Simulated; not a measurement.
# TiAl2: one candidate structure, part 2 of 2

Where does TiAl2 go from the start given, structure reported for this formula (Cmmm, No. 65)?

DFT PBE, scalar-relativistic, plane waves, PAW. Earlier steps stand in the parts before.

**4. The relaxation**

input.yaml reads:

```yaml
crystal:
  lattice:
    - [1.972717561, -6.0610700358, 0.0]
    - [1.972717561, 6.0610700358, 0.0]
    - [0.0, 0.0, 4.0053310134]
  atoms:
    - { symbol: Ti, position: [0.6556606198, 0.3443393802, 0.0] }
    - { symbol: Ti, position: [0.3443393802, 0.6556606198, 0.0] }
    - { symbol: Al, position: [0.0, 0.0, 0.0] }
    - { symbol: Al, position: [0.8264800625, 0.1735199375, 0.5] }
    - { symbol: Al, position: [0.1735199375, 0.8264800625, 0.5] }
    - { symbol: Al, position: [0.5, 0.5, 0.5] }
basis:
  ecutwfc: 420
kpoints:
  mp_grid: { grid: [10, 10, 10] }
hamiltonian:
  xc: pbe
scf:
  occupations: { method: gaussian, width: 0.1 }
output:
  forces: true
  stress: true
  eigenvalues: true
relax:
  adjacent_minimum: "off"
  f_tol: 0.01
  max_steps: 80
  cell: { stress_tol: 0.05 }
```

Command:

```bash
> dft run input.yaml --threads 1 --pin off --max-ram 2560MiB --backend cpu --events-out ev --progress --plain --runs-dir out
```

The log of the run:

```text
Warning: RAYON_NUM_THREADS=1 ignored (pool sized by the plan → 1); use --threads N
Engine: dft, x86_64-unknown-linux-gnu
Pseudopotentials: kind: paw
Pseudopotential: Ti, paw, valence charge 12, recommended cutoff 420 eV (normal), Ti.paw
Pseudopotential: Al, paw, valence charge 3, recommended cutoff 420 eV (normal), Al.paw
Functional definition: PBE
  parameter kappa = 0.804
  parameter beta = 0.06672455060314922
  exchange = pbe_x(kappa = kappa, mu = beta*pi^2/3)
  correlation = pbe_c(beta = beta)
Crystal: 6 atoms, lattice volume = 95.782 Å³
Basis set: ecut = 420 eV, 1887 PW (Γ), exchange–correlation on 90×90×54 points (8 copies of the dense FFT grid, shifted against one another)
Bands: 24, of which v1, the nominal top of the filled ones, is band 18 counted from 1 (17 counted from 0)
Symmetry: 8 space group operations
Space group: Cmmm (ITA 65), of the structure as read, at distance tolerance 4.6e-5 Å
k-points: 186 of 1000
Non-local potential: Ti, projectors of the file, l = 0: 3, l = 1: 2, l = 2: 3, l = 3: 1
Non-local potential: Al, projectors of the file, l = 0: 2, l = 1: 2, l = 2: 1
PAW form: soft (Blöchl's): semilocal exchange-correlation on the pseudo side does not see the compensation charge
PAW one-centre angular grid: Ti, 590 points (default); XC on 64 Gauss nodes
PAW one-centre angular grid: Al, 110 points (default); XC on 64 Gauss nodes
Initial density: superposition of atomic densities (neutral atoms: chi_scale 0, normalization atom), corrected by the library's trained network
Initial wavefunctions: pseudopotential atomic-orbital guess
Functional: x = pbe(κ = 0.804, μ = 0.2195149727645171), c = pbe(β = 0.06672455060314922)
SCF iter   1: F=—  HF=-7151.914606 eV  |F-HF|=—  |Δ(HF+E_count)|=         —  Δρ=2.73e-3  dr2=6.51e-3  ethr=1.77e-3  ⟨swp⟩=6.1  Hψ=22472  notcnv=0
preconditioner: auto → Kerker (q_TF=auto, 2.318 Å⁻¹)  [metal: Δε(μ)=0.002 eV  Ē_g=4.724 eV  σ=0.100 eV  W_gap=0.01  n_scr=26 (ndim 8)  ℏωp=17.0 eV  f_vac=0.000  D(μ)=2.65/eV (n_scr^D=18)]
SCF iter   2: F=—  HF=-7151.913886 eV  |F-HF|=—  |Δ(HF+E_count)|=   7.20e-4  Δρ=1.42e-3  dr2=1.58e-3  ethr=1.81e-5  ⟨swp⟩=1.1  Hψ=5962  notcnv=0
SCF iter   3: F=—  HF=-7151.913835 eV  |F-HF|=—  |Δ(HF+E_count)|=   5.09e-5  Δρ=3.20e-4  dr2=1.57e-4  ethr=4.40e-6  ⟨swp⟩=2.6  Hψ=7143  notcnv=0
SCF iter   4: F=—  HF=-7151.913812 eV  |F-HF|=—  |Δ(HF+E_count)|=   2.23e-5  Δρ=7.42e-5  dr2=7.95e-6  ethr=4.35e-7  ⟨swp⟩=2.1  Hψ=5448  notcnv=0
SCF iter   5: F=—  HF=-7151.913953 eV  |F-HF|=—  |Δ(HF+E_count)|=   1.41e-4  Δρ=1.93e-5  dr2=3.22e-7  ethr=2.21e-8  ⟨swp⟩=2.0  Hψ=6040  notcnv=0
SCF iter   6: F=-7151.913953 eV  HF=-7151.913953 eV  |F-HF|=5.00e-9  |Δ(HF+E_count)|=   2.03e-8  Δρ=3.89e-6  dr2=1.39e-8  ethr=2.78e-10  ⟨swp⟩=7.3  Hψ=17739  notcnv=0
SCF 1 converged in 6 iterations: F = -7151.913953 eV  dr2 = 1.39e-8
relax step   1: F+E_penalty+E_count = -7151.91395329 eV  Δ(F+E_penalty+E_count) = +0.000e0 eV  max|allowed force component| = 5.353e-2 eV/Å  Δτ_max = 0.0000 Å  P = +0.033 GPa  Ω = 95.782 Å³  (6 SCF iters, dr2 threshold 1.00e-7 eV, accepted)
Crystal: 6 atoms, lattice volume = 95.733 Å³
Basis set: ecut = 420 eV, 1903 PW (Γ), exchange–correlation on 90×90×54 points (8 copies of the dense FFT grid, shifted against one another)
Initial density: handed on by an earlier stage of this run
Initial wavefunctions: those handed on with the density
iter 1 solved again at ethr=2.21e-6 eV; its pass at ethr=3.10e-3 eV (dr2=7.97e-4 eV) is discarded
SCF iter   1: F=—  HF=-7151.915135 eV  |F-HF|=—  |Δ(HF+E_count)|=         —  Δρ=8.45e-4  dr2=9.15e-4  ethr=2.21e-6  ⟨swp⟩=2.0  Hψ=24987  notcnv=0
preconditioner: auto → Kerker (q_TF=auto, 2.318 Å⁻¹)  [metal: Δε(μ)=0.006 eV  Ē_g=4.732 eV  σ=0.100 eV  W_gap=0.03  n_scr=26 (ndim 8)  ℏωp=17.0 eV  f_vac=0.000  D(μ)=2.67/eV (n_scr^D=18)]
SCF iter   2: F=—  HF=-7151.914981 eV  |F-HF|=—  |Δ(HF+E_count)|=   1.54e-4  Δρ=4.56e-4  dr2=3.46e-4  ethr=2.21e-6  ⟨swp⟩=1.0  Hψ=4468  notcnv=0
SCF iter   3: F=—  HF=-7151.915030 eV  |F-HF|=—  |Δ(HF+E_count)|=   4.86e-5  Δρ=7.79e-5  dr2=1.35e-5  ethr=9.61e-7  ⟨swp⟩=2.0  Hψ=6012  notcnv=0
SCF iter   4: F=—  HF=-7151.915026 eV  |F-HF|=—  |Δ(HF+E_count)|=   4.39e-6  Δρ=2.67e-5  dr2=5.83e-7  ethr=3.75e-8  ⟨swp⟩=2.0  Hψ=6152  notcnv=0
iter 5 did not close the SCF: its close was put off for the readings that it lacked (scf_convergence_deferred on its scf_iter line)
SCF iter   5: F=-7151.915025 eV  HF=-7151.915026 eV  |F-HF|=1.22e-8  |Δ(HF+E_count)|=   6.31e-8  Δρ=8.07e-6  dr2=4.24e-8  ethr=1.62e-9  ⟨swp⟩=2.6  Hψ=7284  notcnv=0
SCF iter   6: F=-7151.915026 eV  HF=-7151.915026 eV  |F-HF|=5.78e-10  |Δ(HF+E_count)|=  4.49e-10  Δρ=1.58e-6  dr2=2.08e-9  ethr=1.18e-10  ⟨swp⟩=1.2  Hψ=13172  notcnv=0
SCF 2 converged in 6 iterations: F = -7151.915026 eV  dr2 = 2.08e-9
relax step   2: F+E_penalty+E_count = -7151.91502551 eV  Δ(F+E_penalty+E_count) = -1.072e-3 eV  max|allowed force component| = 1.634e-2 eV/Å  Δτ_max = 0.0076 Å  P = +0.039 GPa  Ω = 95.733 Å³  energy of the carried Pulay correction = +1.600e-5 eV  (6 SCF iters, dr2 threshold 4.82e-7 eV, accepted)
Crystal: 6 atoms, lattice volume = 95.766 Å³
iter 1 solved again at ethr=2.78e-7 eV; its pass at ethr=3.10e-3 eV (dr2=1.00e-4 eV) is discarded
SCF iter   1: F=—  HF=-7151.915106 eV  |F-HF|=—  |Δ(HF+E_count)|=         —  Δρ=2.27e-4  dr2=1.10e-4  ethr=2.78e-7  ⟨swp⟩=2.0  Hψ=24553  notcnv=0
preconditioner: auto → Kerker (q_TF=auto, 2.318 Å⁻¹)  [metal: Δε(μ)=0.001 eV  Ē_g=4.732 eV  σ=0.100 eV  W_gap=0.00  n_scr=26 (ndim 8)  ℏωp=17.0 eV  f_vac=0.000  D(μ)=2.67/eV (n_scr^D=18)]
SCF iter   2: F=—  HF=-7151.915237 eV  |F-HF|=—  |Δ(HF+E_count)|=   1.31e-4  Δρ=1.22e-4  dr2=4.04e-5  ethr=2.78e-7  ⟨swp⟩=1.0  Hψ=4473  notcnv=0
SCF iter   3: F=—  HF=-7151.915228 eV  |F-HF|=—  |Δ(HF+E_count)|=   9.45e-6  Δρ=2.35e-5  dr2=1.65e-6  ethr=1.12e-7  ⟨swp⟩=2.0  Hψ=5828  notcnv=0
iter 4 did not close the SCF: its close was put off for the readings that it lacked (scf_convergence_deferred on its scf_iter line)
SCF iter   4: F=-7151.915227 eV  HF=-7151.915227 eV  |F-HF|=4.38e-8  |Δ(HF+E_count)|=   4.56e-7  Δρ=8.51e-6  dr2=7.10e-8  ethr=4.57e-9  ⟨swp⟩=2.0  Hψ=5923  notcnv=0
iter 5 did not close the SCF: its close was put off for the readings that it lacked (scf_convergence_deferred on its scf_iter line)
SCF iter   5: F=-7151.915227 eV  HF=-7151.915227 eV  |F-HF|=1.16e-9  |Δ(HF+E_count)|=   1.25e-8  Δρ=2.57e-6  dr2=4.33e-9  ethr=1.97e-10  ⟨swp⟩=2.5  Hψ=7359  notcnv=0
SCF iter   6: F=-7151.915227 eV  HF=-7151.915227 eV  |F-HF|=7.64e-11  |Δ(HF+E_count)|=  2.71e-10  Δρ=4.67e-7  dr2=2.01e-10  ethr=1.20e-11  ⟨swp⟩=1.0  Hψ=13044  notcnv=0
SCF 3 converged in 6 iterations: F = -7151.915227 eV  dr2 = 2.01e-10
relax step   3: F+E_penalty+E_count = -7151.91522723 eV  Δ(F+E_penalty+E_count) = -2.017e-4 eV  max|allowed force component| = 1.311e-3 eV/Å  Δτ_max = 0.0015 Å  P = +0.007 GPa  Ω = 95.766 Å³  energy of the carried Pulay correction = +5.295e-6 eV  (6 SCF iters, dr2 threshold 1.49e-7 eV, accepted)
Initial wavefunctions: pseudopotential atomic-orbital guess (no wavefunctions were taken with the density)
iter 1 solved again at ethr=1.40e-7 eV; its pass at ethr=3.10e-3 eV (dr2=5.02e-5 eV) is discarded
SCF iter   1: F=—  HF=-7151.915075 eV  |F-HF|=—  |Δ(HF+E_count)|=         —  Δρ=4.10e-5  dr2=4.20e-8  ethr=1.40e-7  ⟨swp⟩=2.8  Hψ=33037  notcnv=0
preconditioner: auto → Kerker (q_TF=auto, 2.318 Å⁻¹)  [metal: Δε(μ)=0.016 eV  Ē_g=4.731 eV  σ=0.100 eV  W_gap=0.09  n_scr=26 (ndim 8)  ℏωp=17.0 eV  f_vac=0.000  D(μ)=2.67/eV (n_scr^D=18)]
SCF iter   2: F=—  HF=-7151.915224 eV  |F-HF|=—  |Δ(HF+E_count)|=   1.49e-4  Δρ=2.07e-5  dr2=1.01e-8  ethr=1.17e-10  ⟨swp⟩=2.0  Hψ=7490  notcnv=0
SCF iter   3: F=—  HF=-7151.915225 eV  |F-HF|=—  |Δ(HF+E_count)|=   8.42e-7  Δρ=5.26e-6  dr2=7.44e-10  ethr=2.81e-11  ⟨swp⟩=1.7  Hψ=5273  notcnv=0
iter 4 did not close the SCF: its close was put off for the readings that it lacked (scf_convergence_deferred on its scf_iter line)
SCF iter   4: F=-7151.915225 eV  HF=-7151.915225 eV  |F-HF|=2.55e-11  |Δ(HF+E_count)|=   5.77e-8  Δρ=1.66e-7  dr2=8.00e-12  ethr=2.07e-12  ⟨swp⟩=2.8  Hψ=6317  notcnv=0
iter 5 did not close the SCF: its close was put off for the readings that it lacked (scf_convergence_deferred on its scf_iter line)
SCF iter   5: F=-7151.915225 eV  HF=-7151.915225 eV  |F-HF|=2.73e-12  |Δ(HF+E_count)|=  2.82e-11  Δρ=5.68e-8  dr2=2.74e-12  ethr=1.00e-12  ⟨swp⟩=1.0  Hψ=4464  notcnv=0
iter 6 did not close the SCF: its close was put off for the readings that it lacked (scf_convergence_deferred on its scf_iter line)
SCF iter   6: F=-7151.915225 eV  HF=-7151.915225 eV  |F-HF|=0.00e0  |Δ(HF+E_count)|=  9.09e-13  Δρ=1.36e-8  dr2=1.54e-13  ethr=1.00e-12  ⟨swp⟩=1.0  Hψ=4464  notcnv=0
iter 7 did not close the SCF: its close was put off for the readings that it lacked (scf_convergence_deferred on its scf_iter line)
SCF iter   7: F=-7151.915225 eV  HF=-7151.915225 eV  |F-HF|=9.09e-13  |Δ(HF+E_count)|=  1.82e-12  Δρ=4.20e-9  dr2=1.94e-14  ethr=1.00e-12  ⟨swp⟩=1.0  Hψ=4464  notcnv=0
SCF iter   8: F=-7151.915225 eV  HF=-7151.915225 eV  |F-HF|=1.82e-12  |Δ(HF+E_count)|=  1.82e-12  Δρ=2.07e-9  dr2=3.98e-15  ethr=1.00e-12  ⟨swp⟩=1.0  Hψ=9672  notcnv=0
SCF 4 converged in 8 iterations: F = -7151.915225 eV  dr2 = 3.98e-15
relax step   4: F+E_penalty+E_count = -7151.91522516 eV  Δ(F+E_penalty+E_count) = +2.069e-6 eV  max|allowed force component| = 1.301e-3 eV/Å  Δτ_max = 0.0000 Å  P = +0.007 GPa  Ω = 95.766 Å³  stress off target by 1.64e-2 GPa  SCF on the basis re-selected at this cell (its energy is not comparable with the rows above)  (8 SCF iters)
basis re-selected at this cell: Δ(F+E_penalty+E_count) = +2.069e-6 eV, ΔP = +0.000 GPa vs the last step (what re-selecting the basis moved, of the pressure what is left beyond the Pulay correction that the steps carried, after the strain that the cell walked since its last selection, with what the two solves' SCF thresholds leave and, on support functions, any second-order correction that the steps lacked; it is no measure of the basis error at this ecutwfc). This SCF's stress stands 1.64e-2 GPa from its target on what of the cell is left free (relax.cell.stress_tol is 5.00e-2 GPa) and its largest allowed force component is 1.30e-3 eV/Å (relax.f_tol is 1.00e-2 eV/Å): within both
SCF converged after 8 iterations
Free energy (F): -7151.915225 eV
Harris-Foulkes:  -7151.915225 eV  (|F-HF|=1.82e-12)
Internal energy: -7151.901894 eV  (E = F + TS)
E sigma→0 (E₀):  -7151.908560 eV
Entropy (-TS):   -0.013331 eV (-2.222 meV/atom)
Fermi energy:    10.249950 eV
--- Per-component energies (eV) ---
  E_band       = -321.735099
  E_kinetic    = 640.035966
  E_local      = -2344.125779  (includes V_loc(G=0)·N_el)
  E_nonlocal   = 59.426123
  E_hartree    = 1021.830838
  E_xc         = -355.821952
  E_vxc        = -362.300826  (∫ρ·V_xc dr)
  E_paw        = -3966.313286  (= ΣΔE_a)
  E_vpaw       = -358.432493  (= ΣTr[D̂ρ^β])
  E_aug_tail   = 0.000236  (compensation charges beyond the density's cutoff)
  E_ewald      = -2206.934039
  E_smearing   = -0.013331  (= −TS)
  E_closure    = 0.000000  (closes the sum)
  Σ components = -7151.915225   (vs F -7151.915225, Δ=0.00e0)
--- Forces (eV/Å), atoms counted from 1 ---
  atom   1  Ti     0.00000000     0.00038787     0.00000000
  atom   2  Ti     0.00000000    -0.00038787    -0.00000000
  atom   3  Al     0.00000000     0.00000000     0.00000000
  atom   4  Al     0.00000000     0.00130068     0.00000000
  atom   5  Al     0.00000000    -0.00130068    -0.00000000
  atom   6  Al     0.00000000     0.00000000     0.00000000
  max |Σ_I F_I| component: 2.17e-19 eV/Å
--- Stress (GPa, compression-positive) ---
        0.001525       0.000000       0.000000
        0.000000       0.016411      -0.000000
        0.000000      -0.000000       0.002280
  P = ⅓ Tr σ = 0.0067 GPa (0.067 kbar)
--- Band table (eV; the first three rows and the last of 186) ---
  k-point 0: bands = ["-46.4555", "-46.4283", "-22.8129", "-22.7823", "-22.7702", "-22.7534", "-22.6627", "-22.6199", "0.2551", "4.2200", "4.3293", "8.0509", "8.4048", "8.5784", "8.6480", "9.5251", "9.7118", "9.7847", "10.6225", "10.8072", "11.0817", "11.2271", "11.2988", "13.1784"]
  k-point 1: bands = ["-46.4554", "-46.4282", "-22.8146", "-22.7837", "-22.7699", "-22.7533", "-22.6626", "-22.6198", "0.3499", "4.2658", "4.4175", "7.1829", "8.5619", "8.6954", "8.7202", "9.5243", "9.6036", "10.0792", "10.3644", "10.6951", "11.1164", "11.3395", "11.5814", "13.3184"]
  k-point 2: bands = ["-46.4553", "-46.4281", "-22.8192", "-22.7874", "-22.7694", "-22.7530", "-22.6624", "-22.6196", "0.6306", "4.3831", "4.6770", "6.0271", "8.4131", "8.5574", "8.8326", "9.3063", "9.6889", "10.2486", "10.5402", "10.5739", "10.8464", "11.4237", "12.3863", "12.9667"]
  k-point 185: bands = ["-46.4541", "-46.4284", "-22.8291", "-22.7989", "-22.7533", "-22.7529", "-22.6605", "-22.6343", "2.6829", "3.2774", "3.5555", "5.4232", "8.1201", "8.2246", "8.3080", "9.4182", "10.3225", "11.0168", "11.1778", "11.5741", "11.6942", "11.9348", "12.0043", "12.3183"]
--- Relaxed structure (3 steps of the walk, 3 accepted, 1 SCFs on fresh bases) ---
  F+E_penalty+E_count = -7151.91522516 eV   max|allowed force component| = 1.301e-3 eV/Å   (the final SCF, on the basis selected at the relaxed cell)
  cell:  # Å, volume = 95.7656 Å³
    - [1.9662828856596157, -6.075083939596474, 0.0]
    - [1.9662828856596157, 6.075083939596474, 0.0]
    - [0.0, 0.0, 4.0084941058452355]
  atoms:
    - { symbol: Ti, position: [0.6560495644750315, 0.3439504355249685, 0.0] }
    - { symbol: Ti, position: [0.3439504355249685, 0.6560495644750315, 0.0] }
    - { symbol: Al, position: [-8.943983208258723e-21, 8.943983208258696e-21, 0.0] }
    - { symbol: Al, position: [0.8270885000625927, 0.17291149993740723, 0.5] }
    - { symbol: Al, position: [0.17291149993740723, 0.8270885000625927, 0.5] }
    - { symbol: Al, position: [0.5, 0.5, 0.5] }
```

Wall time 51 s (1 thread of Intel Xeon 6975P-C (Granite Rapids), shared host); peak memory 0.69 GiB.

Relaxation path:

| step | energy from step 1 (eV/cell) | largest force component (eV/Å) | pressure (GPa) | volume (Å³) |
| --- | --- | --- | --- | --- |
| 1 | 0.0000 | 0.0535 | 0.03 | 95.78 |
| 2 | -0.0011 | 0.0163 | 0.04 | 95.73 |
| 3 | -0.0013 | 0.0013 | 0.01 | 95.77 |
| 4 | -0.0013 | 0.0013 | 0.01 | 95.77 |

Step 1 is the start. Step 4 repeats the geometry before it on a plane-wave basis chosen anew for that cell, so its energy need not be comparable with the rows above.

Lengths and angles in the start's conventional setting:

|  | before | after | change |
| --- | --- | --- | --- |
| a (Å) | 3.945 | 3.933 | -0.3 % |
| b (Å) | 12.122 | 12.150 | +0.2 % |
| c (Å) | 4.005 | 4.008 | +0.1 % |
| volume (Å³/atom) | 15.96 | 15.96 | 0.0 % |
| shortest distance (Å) | 2.707 | 2.716 | +0.3 % |
| space group (0.01 Å) | Cmmm | Cmmm | same |

Forces and stress were held to the start's 8 operations: a distortion of lower symmetry was not tested.

**5. Variant: xc r2scan, occupations.method cold, occupations.width 0.025, ecutwfc left out**

input.yaml reads:

```yaml
crystal:
  lattice:
    - [1.9662828857, -6.0750839396, 0.0]
    - [1.9662828857, 6.0750839396, 0.0]
    - [0.0, 0.0, 4.0084941058]
  atoms:
    - { symbol: Ti, position: [0.6560495645, 0.3439504355, 0.0] }
    - { symbol: Ti, position: [0.3439504355, 0.6560495645, 0.0] }
    - { symbol: Al, position: [0.0, 0.0, 0.0] }
    - { symbol: Al, position: [0.8270885001, 0.1729114999, 0.5] }
    - { symbol: Al, position: [0.1729114999, 0.8270885001, 0.5] }
    - { symbol: Al, position: [0.5, 0.5, 0.5] }
kpoints:
  mp_grid: { grid: [10, 10, 10] }
hamiltonian:
  xc: r2scan
scf:
  occupations: { method: cold, width: 0.025 }
output:
  forces: true
  eigenvalues: true
  stress: true
```

Command:

```bash
> dft run input.yaml --threads 1 --pin off --max-ram 2560MiB --backend cpu --events-out ev --progress --plain --runs-dir out
```

The log of the run, shortened:

```text
Warning: RAYON_NUM_THREADS=1 ignored (pool sized by the plan → 1); use --threads N
[...]
Pseudopotentials: kind: paw
Pseudopotential: Ti, paw, valence charge 12, recommended cutoff 500 eV (meta_gga), Ti.paw
Pseudopotential: Al, paw, valence charge 3, recommended cutoff 500 eV (meta_gga), Al.paw
Functional definition: r2SCAN
[...]
Crystal: 6 atoms, lattice volume = 95.766 Å³
[...]
  atom   3  Al    -0.00000000     0.00000000     0.00000000
  atom   4  Al     0.00000000    -0.00708426     0.00000000
  atom   5  Al    -0.00000000     0.00708426     0.00000000
  atom   6  Al    -0.00000000    -0.00000000     0.00000000
[...]
--- Stress (GPa, compression-positive) ---
       -1.707168      -0.000000       0.000000
       -0.000000      -2.085765      -0.000000
        0.000000      -0.000000      -1.539496
  P = ⅓ Tr σ = -1.7775 GPa (-17.775 kbar)
--- Band table (eV; the first three rows and the last of 186) ---
[... band rows left out ...]
[...]
```

Wall time 26 s (1 thread of Intel Xeon 6975P-C (Granite Rapids), shared host); peak memory 0.96 GiB.

```csv
run,ending,energy change,pressure (GPa),gap (eV),force (eV/Å),cycles,time
step 4,converged,-,0.0,0.00,0.00,-,51 s
variant,converged,not comparable,-1.8,0.00,0.03,7,26 s
```

After a change of functional the difference of the totals has no physical meaning; the pressure goes from 0.0 to -1.8 GPa and the largest force goes from 0.00 to 0.03 eV/Å. The smearing and cutoff changed too.

**6. Results**

This closing draws on all 2 parts. Changes of volume or cell count from the first structure of part 1.

Formation energies count from the elements, computed with the same settings in runs not shown here.

| quantity | value |
| --- | --- |
| cell (conventional) | a = 3.933 Å, b = 12.150 Å, c = 4.008 Å, α = 90.00°, β = 90.00°, γ = 90.00° |
| space group | Cmmm (No. 65) |
| volume | 15.96 Å³/atom |
| gap on the mesh | none (metal) |
| formation energy from the elements | -0.427 eV/atom |

What this shows: The space group stayed Cmmm, and from the first guess the volume went from 16.09 to 15.96 Å³/atom. With -0.43 eV/atom it lies under the elements, which doesn't yet make it stable against other compounds of them.
